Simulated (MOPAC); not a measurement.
**C7H16 (2-methylhexane): PM6**

We compute a geometry optimisation of C7H16 (2-methylhexane). 

Program for the calculation: MOPAC 23.2.5.

15 further runs of the same task are left out: 1 that didn't finish, 14 set aside as unsound or not needed.

## (1) The system as given

C7H16 has 23 atoms, charge 0, and is taken as a singlet. As SMILES, `CCCCC(C)C`. All atoms were displaced at random from a relaxed shape. The run starts from this shape.

Some bond lengths: C1–C2 1.551 Å, C2–C3 1.524 Å, C3–C4 1.498 Å, C4–C5 1.534 Å, C5–C6 1.531 Å, C5–C7 1.524 Å, C1–H8 1.098 Å, C1–H9 1.072 Å, C1–H10 1.087 Å, C2–H11 1.078 Å, C2–H12 1.087 Å, C3–H13 1.118 Å, C3–H14 1.095 Å, C4–H15 1.112 Å, C4–H16 1.095 Å, C5–H17 1.081 Å. Some angles: C1–C2–C3 112.3°, C2–C3–C4 112.8°, C3–C4–C5 115.8°, C4–C5–C6 111.0°, C4–C5–C7 111.3°, C6–C5–C7 110.0°, C1–C2–H11 109.0°, C1–C2–H12 109.3°, C3–C2–H11 109.5°, C3–C2–H12 109.8°.

## (2) A geometry optimisation at PM6

File c7h16.mop:

```
PM6 EF SINGLET DISP PRECISE CYCLES=300 GNORM=0.02 BONDS THREADS=1 AUX(PRECISION=6)


C -3.379357 1 0.122324 1 -0.796154 1
C -2.136124 1 -0.674165 1 -0.321426 1
C -0.914381 1 0.217949 1 -0.138956 1
C 0.298571 1 -0.543471 1 0.300616 1
C 1.536237 1 0.302681 1 0.624196 1
C 2.033820 1 1.043326 1 -0.619363 1
C 2.655493 1 -0.552492 1 1.205186 1
H -3.654248 1 0.873702 1 -0.044295 1
H -3.203146 1 0.626341 1 -1.725990 1
H -4.224431 1 -0.554294 1 -0.893789 1
H -1.915721 1 -1.443184 1 -1.043902 1
H -2.366854 1 -1.177189 1 0.614246 1
H -1.144633 1 1.007041 1 0.618443 1
H -0.727886 1 0.746540 1 -1.080002 1
H 0.040665 1 -1.126497 1 1.211144 1
H 0.561438 1 -1.290278 1 -0.455736 1
H 1.245623 1 1.046296 1 1.352983 1
H 2.926437 1 1.641049 1 -0.387336 1
H 2.308338 1 0.331423 1 -1.417458 1
H 1.276290 1 1.744643 1 -1.010299 1
H 2.972340 1 -1.314184 1 0.489085 1
H 3.537709 1 0.057355 1 1.436220 1
H 2.298580 1 -1.052413 1 2.087437 1
```

The run is started by

```console
$ mopac c7h16.mop
```

What values should one expect? Wanted: total energy at the end; dipole moment; HOMO energy; LUMO energy; HOMO–LUMO gap; heat of formation.

**Answer.** As computed:

Level: PM6.

```
               quantity           value
total energy at the end    -39.54945 Eh
          dipole moment          0.07 D
            HOMO energy       -10.95 eV
            LUMO energy         4.10 eV
          HOMO–LUMO gap        15.05 eV
      heat of formation  -41.7 kcal/mol
```

In words: At the final geometry: Some bond lengths: C1–C2 1.527 Å, C2–C3 1.535 Å, C3–C4 1.534 Å, C4–C5 1.544 Å, C5–C6 1.534 Å, C5–C7 1.535 Å, C1–H8 1.096 Å, C1–H9 1.096 Å, C1–H10 1.096 Å, C2–H11 1.108 Å, C2–H12 1.108 Å, C3–H13 1.107 Å, C3–H14 1.107 Å, C4–H15 1.107 Å, C4–H16 1.106 Å, C5–H17 1.119 Å. Some angles: C1–C2–C3 111.7°, C2–C3–C4 111.5°, C3–C4–C5 112.3°, C4–C5–C6 111.4°, C4–C5–C7 110.1°, C6–C5–C7 110.3°, C1–C2–H11 109.7°, C1–C2–H12 109.7°, C3–C2–H11 109.8°, C3–C2–H12 109.9°. The optimisation took 106 steps and changed the energy by -0.131 eV. The measured heat of formation at 298 K is -46.5 kcal/mol (CRC Handbook of Chemistry and Physics); the method is off by +4.7 kcal/mol.

**Sources of the measured values.**

CRC Handbook of Chemistry and Physics quotes, for the gas at 298.15 K: heat of formation -46.5 kcal/mol.

The MOPAC run behind this (23 atoms in its input) took 0.56 s (wall time) on one thread of Arm Neoverse V1. The host was shared, so the time is rough.
